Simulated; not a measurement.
# CaC2: turned molecular ions

This session takes CaC2 and sets out to relax the crystal and turn its molecular ions at random and compare the relaxed cells.

Method: DFT PBE+D3(BJ), scalar-relativistic, plane waves, PAW.

3 further runs of the same task are left out: 3 set aside as unsound or not needed.

### Step 1. The starting structure

It takes space group I4/mmm (No. 139, tetragonal). The conventional cell has a = 3.869 Å, b = 3.869 Å, c = 6.404 Å, α = 90.00°, β = 90.00°, γ = 90.00°. Around Ca (site symmetry 4/mmm) lie 10 C at 2.58 to 2.81 Å. C (site symmetry 4mm) is surrounded by 1 C at 1.25 Å.

As a file:

```cif
data_structure
_symmetry_space_group_name_H-M 'I4/mmm'
_symmetry_Int_Tables_number 139
_cell_length_a 3.8686
_cell_length_b 3.8686
_cell_length_c 6.4042
_cell_angle_alpha 90.000
_cell_angle_beta 90.000
_cell_angle_gamma 90.000
_cell_volume 95.85
loop_
_atom_site_label
_atom_site_type_symbol
_atom_site_symmetry_multiplicity
_atom_site_Wyckoff_symbol
_atom_site_fract_x
_atom_site_fract_y
_atom_site_fract_z
_atom_site_occupancy
Ca1 Ca 2 a 0.00000 0.00000 0.00000 1
C1 C 4 e 0.50000 0.50000 0.09789 1
```

The structure comes from the Materials Project (structure only).

### Step 2. Probe: one point at the start

The input, input.yaml:

```yaml
crystal:
  lattice:
    - [-1.9342985994, 1.9342985994, 3.2021112425]
    - [1.9342985994, -1.9342985994, 3.2021112425]
    - [1.9342985994, 1.9342985994, -3.2021112425]
  atoms:
    - { symbol: Ca, position: [0.0, 0.0, 0.0] }
    - { symbol: C, position: [0.59789272, 0.59789272, 0.0] }
    - { symbol: C, position: [0.40210728, 0.40210728, 0.0] }
basis:
  ecutwfc: 420
kpoints:
  mp_grid: { grid: [6, 6, 6] }
hamiltonian:
  xc: pbe
  dispersion: d3bj
scf:
  occupations: { method: gaussian, width: 0.1 }
output:
  forces: true
  stress: true
  eigenvalues: true
```

Command:

```console
> dft run input.yaml --threads 2 --pin off --max-ram 5120MiB --backend cpu --events-out ev --progress --plain --runs-dir out
```

What it wrote:

```text
Warning: RAYON_NUM_THREADS=2 ignored (pool sized by the plan → 2); use --threads N
Engine: dft, aarch64-unknown-linux-gnu
Pseudopotentials: kind: paw
Pseudopotential: Ca, paw, valence charge 10, recommended cutoff 420 eV (normal), Ca.paw
Pseudopotential: C, paw, valence charge 4, recommended cutoff 420 eV (normal), C.paw
Functional definition: PBE
  parameter kappa = 0.804
  parameter beta = 0.06672455060314922
  exchange = pbe_x(kappa = kappa, mu = beta*pi^2/3)
  correlation = pbe_c(beta = beta)
Crystal: 3 atoms, lattice volume = 47.923 Å³
Basis set: ecut = 420 eV, 943 PW (Γ), exchange–correlation on 60×60×60 points (8 copies of the dense FFT grid, shifted against one another)
Bands: 13, of which v1, the nominal top of the filled ones, is band 9 counted from 1 (8 counted from 0)
Symmetry: 16 space group operations
Space group: I4/mmm (ITA 139), of the structure as read, at distance tolerance 3.6e-5 Å
k-points: 30 of 216
Non-local potential: Ca, projectors of the file, l = 0: 3, l = 1: 2, l = 2: 2
Non-local potential: C, projectors of the file, l = 0: 2, l = 1: 2, l = 2: 1
PAW form: soft (Blöchl's): semilocal exchange-correlation on the pseudo side does not see the compensation charge
PAW one-centre angular grid: Ca, 110 points (default); XC on 64 Gauss nodes
PAW one-centre angular grid: C, 110 points (default); XC on 64 Gauss nodes
Initial density: superposition of atomic densities (neutral atoms: chi_scale 0, normalization atom), corrected by the library's trained network
Initial wavefunctions: pseudopotential atomic-orbital guess
Functional: x = pbe(κ = 0.804, μ = 0.2195149727645171), c = pbe(β = 0.06672455060314922)
SCF iter   1: F=—  HF=-2319.255915 eV  |F-HF|=—  |Δ(HF+E_count)|=         —  Δρ=1.51e-3  dr2=5.88e-4  ethr=1.77e-3  ⟨swp⟩=5.9  Hψ=2434  notcnv=0
preconditioner: auto → none  [insulator: Δε(μ)=1.343 eV  Ē_g=15.495 eV  σ=0.100 eV  W_gap=1.00  n_scr=14 (ndim 8)  ℏωp=21.5 eV  f_vac=0.000  D(μ)=0.00/eV (n_scr^D=0)  ε∞_Penn≈2.9]
SCF iter   2: F=—  HF=-2319.257906 eV  |F-HF|=—  |Δ(HF+E_count)|=   1.99e-3  Δρ=9.45e-4  dr2=2.78e-4  ethr=3.26e-6  ⟨swp⟩=3.0  Hψ=972  notcnv=0
SCF iter   3: F=—  HF=-2319.258565 eV  |F-HF|=—  |Δ(HF+E_count)|=   6.59e-4  Δρ=3.99e-4  dr2=2.62e-5  ethr=1.55e-6  ⟨swp⟩=2.0  Hψ=510  notcnv=0
SCF iter   4: F=—  HF=-2319.258775 eV  |F-HF|=—  |Δ(HF+E_count)|=   2.10e-4  Δρ=9.58e-5  dr2=6.77e-6  ethr=1.46e-7  ⟨swp⟩=2.0  Hψ=511  notcnv=0
SCF iter   5: F=—  HF=-2319.258773 eV  |F-HF|=—  |Δ(HF+E_count)|=   2.26e-6  Δρ=1.89e-5  dr2=2.22e-7  ethr=3.76e-8  ⟨swp⟩=2.0  Hψ=510  notcnv=0
SCF iter   6: F=-2319.258773 eV  HF=-2319.258773 eV  |F-HF|=2.09e-11  |Δ(HF+E_count)|=   6.08e-8  Δρ=1.24e-6  dr2=5.24e-10  ethr=5.56e-10  ⟨swp⟩=6.0  Hψ=1890  notcnv=0
SCF 1 converged in 6 iterations: F = -2319.258773 eV  dr2 = 5.24e-10
SCF converged after 6 iterations
Free energy (F): -2319.258773 eV
Harris-Foulkes:  -2319.258773 eV  (|F-HF|=2.09e-11)
Internal energy: -2319.258773 eV  (E = F + TS)
E sigma→0 (E₀):  -2319.258773 eV
Fermi energy:    5.584833 eV
--- Per-component energies (eV) ---
  E_band       = -151.571687
  E_kinetic    = 451.291830
  E_local      = -959.291694  (includes V_loc(G=0)·N_el)
  E_nonlocal   = 119.732873
  E_hartree    = 301.060361
  E_xc         = -232.301670
  E_vxc        = -288.589937  (∫ρ·V_xc dr)
  E_paw        = -1056.035451  (= ΣΔE_a)
  E_vpaw       = -76.835756  (= ΣTr[D̂ρ^β])
  E_aug_tail   = 0.000007  (compensation charges beyond the density's cutoff)
  E_ewald      = -943.161873
  E_disp       = -0.553157  (pairwise vdW)
  E_smearing   = -0.000000  (= −TS)
  E_closure    = -0.000000  (closes the sum)
  Σ components = -2319.258773   (vs F -2319.258773, Δ=0.00e0)
--- Forces (eV/Å), atoms counted from 1 ---
  atom   1  Ca    -0.00000000     0.00000000     0.00000000
  atom   2  C      0.00000000    -0.00000000     0.50978098
  atom   3  C      0.00000000     0.00000000    -0.50978098
  max |Σ_I F_I| component: 1.11e-16 eV/Å
--- Stress (GPa, compression-positive) ---
       -1.195634       0.000000       0.000000
        0.000000      -1.195634       0.000000
        0.000000      -0.000000      -0.163376
  P = ⅓ Tr σ = -0.8515 GPa (-8.515 kbar)
--- Band table (eV; the first three rows and the last of 30) ---
  k-point 0: bands = ["-34.0758", "-15.0867", "-15.0867", "-14.9629", "-7.9242", "2.2805", "2.6525", "3.9863", "3.9863", "8.1764", "8.1764", "9.3300", "10.1637"]
  k-point 1: bands = ["-34.0718", "-15.1287", "-15.1060", "-14.9708", "-7.7717", "2.1258", "2.3657", "3.6778", "3.7646", "7.5559", "9.2237", "10.1482", "10.6668"]
  k-point 2: bands = ["-34.0637", "-15.1869", "-15.1445", "-14.9868", "-7.6062", "1.9850", "2.0131", "3.4784", "3.7850", "6.6302", "11.2084", "11.3088", "11.6012"]
  k-point 29: bands = ["-34.0678", "-15.1117", "-15.1117", "-15.0688", "-7.6527", "0.4074", "3.3638", "3.3638", "4.9174", "8.2351", "10.9272", "11.2450", "11.6435"]
```

Wall time 0.61 s (2 threads of Arm Neoverse V2, shared host); peak memory 0.29 GiB.

From the probe: pressure -0.9 GPa, largest force 0.51 eV/Å, gap on this mesh 1.34 eV. The gap decides the next run's mesh: 8×8×8 points and a smearing of 0.02 eV.

(Continued in part 2 of 4.)
